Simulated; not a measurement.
# NaSrYWO6: normal modes and further scans, part 2 of 3

Aim: for NaSrYWO6, get the zone-centre phonons and push the atoms along a low mode and relax.

DFT PBE, scalar-relativistic, plane waves, PAW. The steps go on from the part before.

### 5 Relaxing from there

The input, input.yaml:

```yaml
crystal:
  lattice:
    - [0.0, 4.1464292456, 4.1464292456]
    - [4.1464292456, 0.0, 4.1464292456]
    - [4.1464292456, 4.1464292456, 0.0]
  atoms:
    - { symbol: Na, position: [0.25, 0.25, 0.25] }
    - { symbol: Sr, position: [0.75, 0.75, 0.75] }
    - { symbol: "Y", position: [0.5, 0.5, 0.5] }
    - { symbol: W, position: [0.0, 0.0, 0.0] }
    - { symbol: O, position: [0.7531198547, 0.2130574765, 0.2521091535] }
    - { symbol: O, position: [0.2521091535, 0.7817135153, 0.7531198547] }
    - { symbol: O, position: [0.7795032153, 0.7553301547, 0.2100387682] }
    - { symbol: O, position: [0.2160761848, 0.2490904452, 0.7839238152] }
    - { symbol: O, position: [0.2295646067, 0.765206385, 0.2356020233] }
    - { symbol: O, position: [0.769626985, 0.2356020233, 0.765206385] }
basis:
  ecutwfc: 420
kpoints:
  mp_grid: { grid: [6, 6, 6] }
hamiltonian:
  xc: pbe
scf:
  occupations: { method: gaussian, width: 0.05 }
output:
  forces: true
  stress: true
  eigenvalues: true
relax:
  adjacent_minimum: "off"
  f_tol: 0.008
  max_steps: 80
  cell: { stress_tol: 0.08 }
```

The run is started by

```
$ dft run input.yaml --threads 2 --pin off --max-ram 5120MiB --backend cpu --events-out ev --progress --plain --runs-dir out
```

Output:

```text
Warning: RAYON_NUM_THREADS=2 ignored (pool sized by the plan → 2); use --threads N
Engine: dft, aarch64-unknown-linux-gnu
Pseudopotentials: kind: paw
Pseudopotential: Na, paw, valence charge 9, recommended cutoff 420 eV (normal), Na.paw
Pseudopotential: Sr, paw, valence charge 10, recommended cutoff 420 eV (normal), Sr.paw
Pseudopotential: Y, paw, valence charge 11, recommended cutoff 420 eV (normal), Y.paw
Pseudopotential: W, paw, valence charge 14, recommended cutoff 420 eV (normal), W.paw
Pseudopotential: O, paw, valence charge 6, recommended cutoff 420 eV (normal), O.paw
Functional definition: PBE
  parameter kappa = 0.804
  parameter beta = 0.06672455060314922
  exchange = pbe_x(kappa = kappa, mu = beta*pi^2/3)
  correlation = pbe_c(beta = beta)
Crystal: 10 atoms, lattice volume = 142.578 Å³
Basis set: ecut = 420 eV, 2741 PW (Γ), exchange–correlation on 80×80×80 points (8 copies of the dense FFT grid, shifted against one another)
Bands: 50, of which v1, the nominal top of the filled ones, is band 40 counted from 1 (39 counted from 0)
Symmetry: 1 space group operations
Space group: P1 (ITA 1), of the structure as read, at distance tolerance 5.2e-5 Å
k-points: 112 of 216 (time reversal used)
Non-local potential: Na, projectors of the file, l = 0: 3, l = 1: 2, l = 2: 1
Non-local potential: Sr, projectors of the file, l = 0: 3, l = 1: 2, l = 2: 2
Non-local potential: Y, projectors of the file, l = 0: 3, l = 1: 2, l = 2: 2, l = 3: 1
Non-local potential: W, projectors of the file, l = 0: 3, l = 1: 2, l = 2: 2, l = 3: 1
Non-local potential: O, projectors of the file, l = 0: 2, l = 1: 2, l = 2: 1
PAW form: soft (Blöchl's): semilocal exchange-correlation on the pseudo side does not see the compensation charge
PAW one-centre angular grid: Na, 110 points (default); XC on 64 Gauss nodes
PAW one-centre angular grid: Sr, 110 points (default); XC on 64 Gauss nodes
PAW one-centre angular grid: Y, 590 points (default); XC on 64 Gauss nodes
PAW one-centre angular grid: W, 590 points (default); XC on 64 Gauss nodes
PAW one-centre angular grid: O, 110 points (default); XC on 64 Gauss nodes
Initial density: superposition of atomic densities (neutral atoms: chi_scale 0, normalization atom), corrected by the library's trained network
Initial wavefunctions: pseudopotential atomic-orbital guess
Functional: x = pbe(κ = 0.804, μ = 0.2195149727645171), c = pbe(β = 0.06672455060314922)
SCF iter   1: F=—  HF=-22680.693042 eV  |F-HF|=—  |Δ(HF+E_count)|=         —  Δρ=1.33e-3  dr2=3.66e-3  ethr=1.77e-3  ⟨swp⟩=8.9  Hψ=26943  notcnv=0  defer=62
preconditioner: auto → Resta (q_TF=auto, 2.478 Å⁻¹)  ε∞=3.8  [insulator: Δε(μ)=2.566 eV  Ē_g=15.122 eV  σ=0.050 eV  W_gap=1.00  n_scr=26 (ndim 8)  ℏωp=25.3 eV  f_vac=0.034  D(μ)=0.00/eV (n_scr^D=0)  ε∞_Penn≈3.8]
SCF iter   2: F=—  HF=-22680.696262 eV  |F-HF|=—  |Δ(HF+E_count)|=   3.22e-3  Δρ=1.18e-3  dr2=2.18e-3  ethr=4.57e-6  ⟨swp⟩=2.8  Hψ=11250  notcnv=0  defer=192
SCF iter   3: F=—  HF=-22680.696024 eV  |F-HF|=—  |Δ(HF+E_count)|=   2.39e-4  Δρ=4.82e-4  dr2=6.46e-4  ethr=2.73e-6  ⟨swp⟩=2.0  Hψ=7120  notcnv=0  defer=192
SCF iter   4: F=—  HF=-22680.696001 eV  |F-HF|=—  |Δ(HF+E_count)|=   2.29e-5  Δρ=1.76e-4  dr2=7.04e-5  ethr=8.07e-7  ⟨swp⟩=2.0  Hψ=7529  notcnv=0  defer=192
SCF iter   5: F=—  HF=-22680.696003 eV  |F-HF|=—  |Δ(HF+E_count)|=   2.09e-6  Δρ=8.21e-5  dr2=2.38e-5  ethr=8.80e-8  ⟨swp⟩=2.0  Hψ=7221  notcnv=0  defer=192
SCF iter   6: F=—  HF=-22680.695999 eV  |F-HF|=—  |Δ(HF+E_count)|=   4.38e-6  Δρ=3.92e-5  dr2=2.79e-6  ethr=2.98e-8  ⟨swp⟩=2.0  Hψ=7689  notcnv=0  defer=192
SCF iter   7: F=—  HF=-22680.695998 eV  |F-HF|=—  |Δ(HF+E_count)|=   2.83e-7  Δρ=3.01e-5  dr2=1.33e-6  ethr=3.49e-9  ⟨swp⟩=2.0  Hψ=7822  notcnv=0  defer=193
SCF iter   8: F=-22680.695998 eV  HF=-22680.695998 eV  |F-HF|=3.58e-8  |Δ(HF+E_count)|=   3.08e-7  Δρ=6.04e-6  dr2=6.99e-8  ethr=1.25e-10  ⟨swp⟩=10.4  Hψ=27173  notcnv=0
SCF 1 converged in 8 iterations: F = -22680.695998 eV  dr2 = 6.99e-8
relax step   1: F+E_penalty+E_count = -22680.69599791 eV  Δ(F+E_penalty+E_count) = +0.000e0 eV  max|allowed force component| = 1.696e-1 eV/Å  Δτ_max = 0.0000 Å  P = -0.524 GPa  Ω = 142.578 Å³  (8 SCF iters, dr2 threshold 1.00e-7 eV, accepted)
Crystal: 10 atoms, lattice volume = 141.664 Å³
Basis set: ecut = 420 eV, 2733 PW (Γ), exchange–correlation on 80×80×80 points (8 copies of the dense FFT grid, shifted against one another)
Initial density: handed on by an earlier stage of this run
Initial wavefunctions: those handed on with the density
iter 1 solved again at ethr=1.77e-5 eV; its pass at ethr=3.10e-3 eV (dr2=1.42e-2 eV) is discarded
SCF iter   1: F=—  HF=-22680.751891 eV  |F-HF|=—  |Δ(HF+E_count)|=         —  Δρ=3.77e-3  dr2=1.44e-2  ethr=1.77e-5  ⟨swp⟩=2.8  Hψ=28356  notcnv=0
preconditioner: auto → Resta (q_TF=auto, 2.480 Å⁻¹)  ε∞=3.8  [insulator: Δε(μ)=2.597 eV  Ē_g=15.153 eV  σ=0.050 eV  W_gap=1.00  n_scr=26 (ndim 8)  ℏωp=25.3 eV  f_vac=0.034  D(μ)=0.00/eV (n_scr^D=0)  ε∞_Penn≈3.8]
SCF iter   2: F=—  HF=-22680.751604 eV  |F-HF|=—  |Δ(HF+E_count)|=   2.87e-4  Δρ=2.24e-3  dr2=5.01e-3  ethr=1.77e-5  ⟨swp⟩=2.0  Hψ=5887  notcnv=0
SCF iter   3: F=—  HF=-22680.752539 eV  |F-HF|=—  |Δ(HF+E_count)|=   9.35e-4  Δρ=1.63e-3  dr2=3.91e-3  ethr=6.27e-6  ⟨swp⟩=2.0  Hψ=8527  notcnv=0
SCF iter   4: F=—  HF=-22680.751822 eV  |F-HF|=—  |Δ(HF+E_count)|=   7.17e-4  Δρ=1.90e-4  dr2=3.14e-5  ethr=4.88e-6  ⟨swp⟩=2.0  Hψ=7586  notcnv=0
SCF iter   5: F=—  HF=-22680.751858 eV  |F-HF|=—  |Δ(HF+E_count)|=   3.59e-5  Δρ=8.64e-5  dr2=9.22e-6  ethr=3.92e-8  ⟨swp⟩=2.0  Hψ=8624  notcnv=0
SCF iter   6: F=—  HF=-22680.751862 eV  |F-HF|=—  |Δ(HF+E_count)|=   3.59e-6  Δρ=5.75e-5  dr2=3.92e-6  ethr=1.15e-8  ⟨swp⟩=2.0  Hψ=8561  notcnv=0
SCF iter   7: F=-22680.751861 eV  HF=-22680.751861 eV  |F-HF|=8.54e-8  |Δ(HF+E_count)|=   3.76e-7  Δρ=1.12e-5  dr2=1.22e-7  ethr=1.25e-9  ⟨swp⟩=5.4  Hψ=26512  notcnv=0
SCF 2 converged in 7 iterations: F = -22680.751861 eV  dr2 = 1.22e-7
relax step   2: F+E_penalty+E_count = -22680.75186139 eV  Δ(F+E_penalty+E_count) = -5.586e-2 eV  max|allowed force component| = 2.241e-1 eV/Å  Δτ_max = 0.0640 Å  P = +0.068 GPa  Ω = 141.664 Å³  energy of the carried Pulay correction = +2.845e-3 eV  (7 SCF iters, dr2 threshold 1.00e-6 eV, accepted)
Crystal: 10 atoms, lattice volume = 141.142 Å³
iter 1 solved again at ethr=2.57e-5 eV; its pass at ethr=3.10e-3 eV (dr2=2.06e-2 eV) is discarded
SCF iter   1: F=—  HF=-22680.827910 eV  |F-HF|=—  |Δ(HF+E_count)|=         —  Δρ=4.46e-3  dr2=2.09e-2  ethr=2.57e-5  ⟨swp⟩=2.7  Hψ=27275  notcnv=0
preconditioner: auto → Resta (q_TF=auto, 2.482 Å⁻¹)  ε∞=3.8  [insulator: Δε(μ)=2.624 eV  Ē_g=15.153 eV  σ=0.050 eV  W_gap=1.00  n_scr=26 (ndim 8)  ℏωp=25.4 eV  f_vac=0.033  D(μ)=0.00/eV (n_scr^D=0)  ε∞_Penn≈3.8]
SCF iter   2: F=—  HF=-22680.827241 eV  |F-HF|=—  |Δ(HF+E_count)|=   6.69e-4  Δρ=2.66e-3  dr2=7.69e-3  ethr=2.57e-5  ⟨swp⟩=1.0  Hψ=5600  notcnv=0
SCF iter   3: F=—  HF=-22680.827858 eV  |F-HF|=—  |Δ(HF+E_count)|=   6.17e-4  Δρ=1.44e-3  dr2=2.97e-3  ethr=9.62e-6  ⟨swp⟩=2.0  Hψ=7748  notcnv=0
SCF iter   4: F=—  HF=-22680.827321 eV  |F-HF|=—  |Δ(HF+E_count)|=   5.37e-4  Δρ=2.46e-4  dr2=5.23e-5  ethr=3.72e-6  ⟨swp⟩=2.0  Hψ=7668  notcnv=0
SCF iter   5: F=—  HF=-22680.827375 eV  |F-HF|=—  |Δ(HF+E_count)|=   5.43e-5  Δρ=9.47e-5  dr2=1.20e-5  ethr=6.54e-8  ⟨swp⟩=2.1  Hψ=8137  notcnv=0
SCF iter   6: F=—  HF=-22680.827381 eV  |F-HF|=—  |Δ(HF+E_count)|=   6.23e-6  Δρ=5.94e-5  dr2=4.32e-6  ethr=1.50e-8  ⟨swp⟩=2.0  Hψ=8458  notcnv=0
SCF iter   7: F=-22680.827381 eV  HF=-22680.827381 eV  |F-HF|=1.72e-7  |Δ(HF+E_count)|=   2.30e-7  Δρ=1.42e-5  dr2=2.11e-7  ethr=1.25e-9  ⟨swp⟩=5.9  Hψ=27202  notcnv=0
SCF 3 converged in 7 iterations: F = -22680.827381 eV  dr2 = 2.11e-7
relax step   3: F+E_penalty+E_count = -22680.82738140 eV  Δ(F+E_penalty+E_count) = -7.552e-2 eV  max|allowed force component| = 2.382e-1 eV/Å  Δτ_max = 0.0771 Å  P = -0.121 GPa  Ω = 141.142 Å³  energy of the carried Pulay correction = +4.478e-3 eV  (7 SCF iters, dr2 threshold 1.00e-6 eV, accepted)
[... from here on, the SCF cycles and remarks between the steps are left out ...]
relax step   4: F+E_penalty+E_count = -22680.90236405 eV  Δ(F+E_penalty+E_count) = -7.498e-2 eV  max|allowed force component| = 2.031e-1 eV/Å  Δτ_max = 0.0811 Å  P = -0.014 GPa  Ω = 140.120 Å³  energy of the carried Pulay correction = +7.696e-3 eV  (7 SCF iters, dr2 threshold 1.00e-6 eV, accepted)
relax step   5: F+E_penalty+E_count = -22680.90995248 eV  Δ(F+E_penalty+E_count) = -7.588e-3 eV  max|allowed force component| = 3.133e-1 eV/Å  Δτ_max = 0.1951 Å  P = -0.879 GPa  Ω = 138.018 Å³  energy of the carried Pulay correction = +1.438e-2 eV  (8 SCF iters, dr2 threshold 1.00e-6 eV, accepted)
relax step   6: F+E_penalty+E_count = -22680.94868287 eV  Δ(F+E_penalty+E_count) = -3.873e-2 eV  max|allowed force component| = 2.290e-1 eV/Å  Δτ_max = 0.2000 Å  P = +4.049 GPa  Ω = 134.119 Å³  energy of the carried Pulay correction = +2.706e-2 eV  (8 SCF iters, dr2 threshold 1.00e-6 eV, accepted)
relax step   7: F+E_penalty+E_count = -22680.99295609 eV  Δ(F+E_penalty+E_count) = -4.427e-2 eV  max|allowed force component| = 1.145e-1 eV/Å  Δτ_max = 0.0620 Å  P = +0.076 GPa  Ω = 138.360 Å³  energy of the carried Pulay correction = +1.329e-2 eV  (7 SCF iters, dr2 threshold 1.00e-6 eV, accepted)
relax step   8: F+E_penalty+E_count = -22681.02037876 eV  Δ(F+E_penalty+E_count) = -2.742e-2 eV  max|allowed force component| = 2.970e-2 eV/Å  Δτ_max = 0.1453 Å  P = -0.010 GPa  Ω = 137.969 Å³  energy of the carried Pulay correction = +1.454e-2 eV  (7 SCF iters, dr2 threshold 1.00e-6 eV, accepted)
relax step   9: F+E_penalty+E_count = -22681.02178589 eV  Δ(F+E_penalty+E_count) = -1.407e-3 eV  max|allowed force component| = 7.391e-3 eV/Å  Δτ_max = 0.0397 Å  P = +0.004 GPa  Ω = 137.930 Å³  energy of the carried Pulay correction = +1.466e-2 eV  (8 SCF iters, dr2 threshold 5.51e-8 eV, accepted)
relax step  10: F+E_penalty+E_count = -22681.02189164 eV  Δ(F+E_penalty+E_count) = -1.058e-4 eV  max|allowed force component| = 9.505e-3 eV/Å  Δτ_max = 0.0161 Å  P = -0.025 GPa  Ω = 137.930 Å³  energy of the carried Pulay correction = +1.467e-2 eV  (9 SCF iters, accepted)
relax step  11: F+E_penalty+E_count = -22681.02193570 eV  Δ(F+E_penalty+E_count) = -4.406e-5 eV  max|allowed force component| = 2.363e-3 eV/Å  Δτ_max = 0.0033 Å  P = +0.005 GPa  Ω = 137.922 Å³  energy of the carried Pulay correction = +1.469e-2 eV  (7 SCF iters, dr2 threshold 5.65e-9 eV, accepted)
relax step  12: F+E_penalty+E_count = -22681.01036151 eV  Δ(F+E_penalty+E_count) = +1.157e-2 eV  max|allowed force component| = 2.387e-3 eV/Å  Δτ_max = 0.0000 Å  P = -0.157 GPa  Ω = 137.922 Å³  stress off target by 2.06e-1 GPa  SCF on the basis re-selected at this cell (its energy is not comparable with the rows above)  (7 SCF iters)
relax step  13: F+E_penalty+E_count = -22681.01102857 eV  Δ(F+E_penalty+E_count) = -6.671e-4 eV  max|allowed force component| = 1.454e-3 eV/Å  Δτ_max = 0.0024 Å  P = -0.008 GPa  Ω = 137.745 Å³  energy of the carried Pulay correction = +5.614e-4 eV  (5 SCF iters, dr2 threshold 1.06e-7 eV, accepted)
iter 1 solved again at ethr=9.22e-7 eV; its pass at ethr=3.10e-3 eV (dr2=7.38e-4 eV) is discarded
SCF iter   1: F=—  HF=-22681.010429 eV  |F-HF|=—  |Δ(HF+E_count)|=         —  Δρ=1.30e-5  dr2=8.38e-8  ethr=9.22e-7  ⟨swp⟩=3.2  Hψ=40448  notcnv=0
eigensolver tolerance schedule: the retry pair's looser diagonalisation over-reported the residual by 8800.26 of it (diagonalisation noise at an unbounded share of the residual, at the tolerance the schedule requests for it); recorded, not acted on — ethr = c·dr2/N_el stays at c = 1.0e-1
preconditioner: auto → Resta (q_TF=auto, 2.492 Å⁻¹)  ε∞=3.9  [insulator: Δε(μ)=2.698 eV  Ē_g=15.147 eV  σ=0.050 eV  W_gap=1.00  n_scr=26 (ndim 8)  ℏωp=25.7 eV  f_vac=0.029  D(μ)=0.00/eV (n_scr^D=0)  ε∞_Penn≈3.9]
SCF iter   2: F=—  HF=-22681.010438 eV  |F-HF|=—  |Δ(HF+E_count)|=   9.45e-6  Δρ=6.98e-6  dr2=2.68e-8  ethr=1.05e-10  ⟨swp⟩=4.2  Hψ=15582  notcnv=0
SCF iter   3: F=—  HF=-22681.010438 eV  |F-HF|=—  |Δ(HF+E_count)|=   1.69e-8  Δρ=3.47e-6  dr2=9.91e-9  ethr=3.36e-11  ⟨swp⟩=2.0  Hψ=8159  notcnv=0
SCF iter   4: F=—  HF=-22681.010438 eV  |F-HF|=—  |Δ(HF+E_count)|=   7.47e-9  Δρ=9.55e-7  dr2=1.41e-9  ethr=1.24e-11  ⟨swp⟩=2.0  Hψ=7911  notcnv=0
SCF iter   5: F=—  HF=-22681.010438 eV  |F-HF|=—  |Δ(HF+E_count)|=  5.64e-10  Δρ=4.75e-7  dr2=3.18e-10  ethr=1.76e-12  ⟨swp⟩=2.0  Hψ=7547  notcnv=0
SCF iter   6: F=-22681.010438 eV  HF=-22681.010438 eV  |F-HF|=1.20e-10  |Δ(HF+E_count)|=  2.26e-10  Δρ=3.38e-7  dr2=1.89e-10  ethr=1.00e-12  ⟨swp⟩=5.8  Hψ=19467  notcnv=0
SCF 14 converged in 6 iterations: F = -22681.010438 eV  dr2 = 1.89e-10
relax step  14: F+E_penalty+E_count = -22681.01043807 eV  Δ(F+E_penalty+E_count) = +5.905e-4 eV  max|allowed force component| = 1.408e-3 eV/Å  Δτ_max = 0.0000 Å  P = -0.012 GPa  Ω = 137.745 Å³  stress off target by 1.78e-2 GPa  SCF on the basis re-selected at this cell (its energy is not comparable with the rows above)  (6 SCF iters)
basis re-selected at this cell: Δ(F+E_penalty+E_count) = +5.905e-4 eV, ΔP = -0.004 GPa vs the last step (what re-selecting the basis moved, of the pressure what is left beyond the Pulay correction that the steps carried, after the strain that the cell walked since its last selection, with what the two solves' SCF thresholds leave and, on support functions, any second-order correction that the steps lacked; it is no measure of the basis error at this ecutwfc). This SCF's stress stands 1.78e-2 GPa from its target on what of the cell is left free (relax.cell.stress_tol is 8.00e-2 GPa) and its largest allowed force component is 1.41e-3 eV/Å (relax.f_tol is 8.00e-3 eV/Å): within both
SCF converged after 6 iterations
Free energy (F): -22681.010438 eV
Harris-Foulkes:  -22681.010438 eV  (|F-HF|=1.20e-10)
Internal energy: -22681.010438 eV  (E = F + TS)
E sigma→0 (E₀):  -22681.010438 eV
Fermi energy:    9.018257 eV
--- Per-component energies (eV) ---
  E_band       = -617.022662
  E_kinetic    = 2172.675130
  E_local      = -5550.163879  (includes V_loc(G=0)·N_el)
  E_nonlocal   = 650.438772
  E_hartree    = 1899.784293
  E_xc         = -1098.884340
  E_vxc        = -1219.315535  (∫ρ·V_xc dr)
  E_paw        = -15292.008432  (= ΣΔE_a)
  E_vpaw       = -470.240157  (= ΣTr[D̂ρ^β])
  E_aug_tail   = 0.014506  (compensation charges beyond the density's cutoff)
  E_ewald      = -5462.866490
  E_smearing   = -0.000000  (= −TS)
  E_closure    = 0.000000  (closes the sum)
  Σ components = -22681.010438   (vs F -22681.010438, Δ=0.00e0)
--- Forces (eV/Å), atoms counted from 1 ---
  atom   1  Na     0.00046939     0.00052402    -0.00017703
  atom   2  Sr    -0.00001915    -0.00047505    -0.00089137
  atom   3  Y      0.00005468     0.00041295     0.00033399
  atom   4  W      0.00027629     0.00023673    -0.00065516
  atom   5  O     -0.00140757    -0.00023405    -0.00006939
  atom   6  O     -0.00003107     0.00030190     0.00033965
  atom   7  O      0.00056766     0.00048995    -0.00006515
  atom   8  O      0.00000657    -0.00008005     0.00086229
  atom   9  O     -0.00028733    -0.00112615    -0.00004166
  atom  10  O      0.00037306    -0.00004777     0.00036160
  max |Σ_I F_I| component: 2.53e-6 eV/Å
--- Stress (GPa, compression-positive) ---
       -0.010313      -0.003836      -0.002515
       -0.003836      -0.008858      -0.000638
       -0.002515      -0.000638      -0.016391
  P = ⅓ Tr σ = -0.0119 GPa (-0.119 kbar)
--- Band table (eV; the first three rows and the last of 112) ---
  k-point 0: bands = ["-66.6334", "-42.0177", "-31.9922", "-30.8442", "-30.8419", "-30.8194", "-24.9742", "-13.9549", "-13.9371", "-13.9260", "-12.4528", "-12.4321", "-12.3942", "-9.3912", "-8.9001", "-8.8933", "-7.9355", "-7.7215", "-7.7064", "-6.9515", "-6.8604", "-6.7471", "3.1776", "3.1923", "3.5056", "3.6947", "3.7352", "3.7621", "5.6137", "5.7188", "5.7624", "6.5644", "6.8341", "6.8928", "7.1108", "7.2527", "7.2590", "7.3566", "7.4228", "7.5582", "10.4626", "10.5923", "10.6337", "12.6396", "13.7749", "14.2314", "14.3507", "14.6520", "14.9153", "15.3751"]
  k-point 1: bands = ["-66.6334", "-42.0177", "-31.9922", "-30.8442", "-30.8419", "-30.8194", "-24.9740", "-13.9557", "-13.9373", "-13.9265", "-12.4640", "-12.4375", "-12.4059", "-9.3326", "-8.8340", "-8.8036", "-8.0354", "-7.8137", "-7.7904", "-6.9076", "-6.8712", "-6.6885", "3.3107", "3.3256", "3.6017", "3.7519", "3.7986", "3.8182", "5.4535", "5.5803", "5.6607", "6.4225", "6.5836", "6.8384", "6.8652", "7.0777", "7.0896", "7.4023", "7.4743", "7.5470", "10.6179", "10.8111", "10.8185", "12.9843", "13.9265", "14.1695", "14.2805", "14.7032", "15.1579", "15.4716"]
  k-point 2: bands = ["-66.6334", "-42.0177", "-31.9922", "-30.8442", "-30.8419", "-30.8194", "-24.9737", "-13.9573", "-13.9376", "-13.9277", "-12.4879", "-12.4483", "-12.4273", "-9.1531", "-8.6510", "-8.6047", "-8.2817", "-8.0627", "-7.9635", "-6.8737", "-6.8361", "-6.5884", "3.6132", "3.6331", "3.6905", "3.9517", "3.9611", "4.1345", "5.0162", "5.2708", "5.4586", "6.0444", "6.0963", "6.1717", "6.7939", "6.9567", "6.9834", "7.4114", "7.4141", "7.5301", "10.9372", "11.1570", "11.2503", "13.6125", "13.9583", "14.1360", "14.2756", "14.7688", "15.4265", "15.7070"]
  k-point 111: bands = ["-66.6334", "-42.0177", "-31.9922", "-30.8442", "-30.8419", "-30.8194", "-24.9739", "-13.9557", "-13.9390", "-13.9293", "-12.5147", "-12.4616", "-12.4181", "-8.9875", "-8.5054", "-8.4843", "-8.3116", "-8.2474", "-8.1828", "-6.8750", "-6.8293", "-6.5731", "3.6696", "3.8635", "3.8921", "4.0006", "4.1643", "4.4041", "4.7111", "5.0315", "5.2393", "5.7234", "5.8277", "6.0072", "6.8586", "6.8620", "7.0038", "7.3177", "7.4874", "7.4984", "11.2056", "11.2383", "11.4130", "13.6947", "14.0471", "14.1089", "14.5649", "14.7436", "15.3322", "15.5971"]
--- Relaxed structure (12 steps of the walk, 12 accepted, 2 SCFs on fresh bases) ---
  F+E_penalty+E_count = -22681.01043807 eV   max|allowed force component| = 1.408e-3 eV/Å   (the final SCF, on the basis selected at the relaxed cell)
  cell:  # Å, volume = 137.7450 Å³
    - [0.008919172077178161, 4.130252751265055, 4.092011449062711]
    - [4.130306417932204, 0.00889664851057719, 4.092033972629312]
    - [4.102428879392983, 4.102397736292435, 0.03677418704979845]
  atoms:
    - { symbol: Na, position: [0.2532782806000973, 0.25330836855365446, 0.2621483136667016] }
    - { symbol: Sr, position: [0.7487311650974336, 0.7486994801689713, 0.7372451534355905] }
    - { symbol: Y, position: [0.49979518649516985, 0.49980058458962034, 0.498958887725089] }
    - { symbol: W, position: [0.0006837836466548767, 0.0006868062159920672, -0.0016141676533148299] }
    - { symbol: O, position: [0.7193989738088649, 0.18593845648457807, 0.27670927180789284] }
    - { symbol: O, position: [0.2809376125362258, 0.8118789544597025, 0.7243768690038936] }
    - { symbol: O, position: [0.7706458401312791, 0.770632907814754, 0.14318212717229462] }
    - { symbol: O, position: [0.2287057681785747, 0.22871614824292769, 0.8579155081928503] }
    - { symbol: O, position: [0.18589861905567318, 0.7194384049690764, 0.276748202506665] }
    - { symbol: O, position: [0.8119247704500254, 0.2808998885007245, 0.7243298340423353] }
```

It took 12 min on 2 threads of Arm Neoverse V1, shared host; peak memory 0.84 GiB.

Relaxation path:

```
step  E - E(step 1) (eV/cell)  largest force component (eV/Å)  pressure (GPa)  volume (Å³)
   1                   0.0000                          0.1696           -0.52       142.58
   2                  -0.0559                          0.2241            0.07       141.66
   3                  -0.1314                          0.2382           -0.12       141.14
   4                  -0.2064                          0.2031           -0.01       140.12
   5                  -0.2140                          0.3133           -0.88       138.02
   6                  -0.2527                          0.2290            4.05       134.12
   7                  -0.2970                          0.1145            0.08       138.36
   8                  -0.3244                          0.0297           -0.01       137.97
   9                  -0.3258                          0.0074            0.00       137.93
  10                  -0.3259                          0.0095           -0.03       137.93
  11                  -0.3259                          0.0024            0.00       137.92
  12                  -0.3144                          0.0024           -0.16       137.92
  13                  -0.3150                          0.0015           -0.01       137.74
  14                  -0.3144                          0.0014           -0.01       137.74
```

Step 1 is the start. Steps 12, 14 each repeat the geometry before them on a plane-wave basis chosen anew, so the energy can jump there without any move.

|  | before | after | change |
| --- | --- | --- | --- |
| a (Å) | 5.864 | 5.814 | -0.9 % |
| b (Å) | 5.864 | 5.814 | -0.8 % |
| c (Å) | 5.864 | 5.802 | -1.1 % |
| α (°) | 60.00 | 59.48 | -0.9 % |
| β (°) | 60.00 | 59.48 | -0.9 % |
| γ (°) | 60.00 | 60.16 | +0.3 % |
| volume (Å³/atom) | 14.26 | 13.77 | -3.4 % |
| shortest distance (Å) | 1.929 | 1.932 | +0.2 % |
| space group (0.01 Å) | P1 | Cm | changed |

### 6 The disturbance

The atoms are moved along a mode of 57i cm⁻¹:

```
atom  ux (Å)  uy (Å)  uz (Å)
 Na1   0.087   0.087   0.087
 Sr2   0.042   0.042   0.042
  Y3   0.001   0.001   0.001
  W4  -0.011  -0.011  -0.011
  O5  -0.025  -0.045  -0.045
  O6  -0.025  -0.047  -0.047
  O7  -0.047  -0.047  -0.025
  O8  -0.045  -0.045  -0.025
  O9  -0.045  -0.025  -0.045
 O10  -0.047  -0.025  -0.047
```

(Part 2 of 3 ends here.)
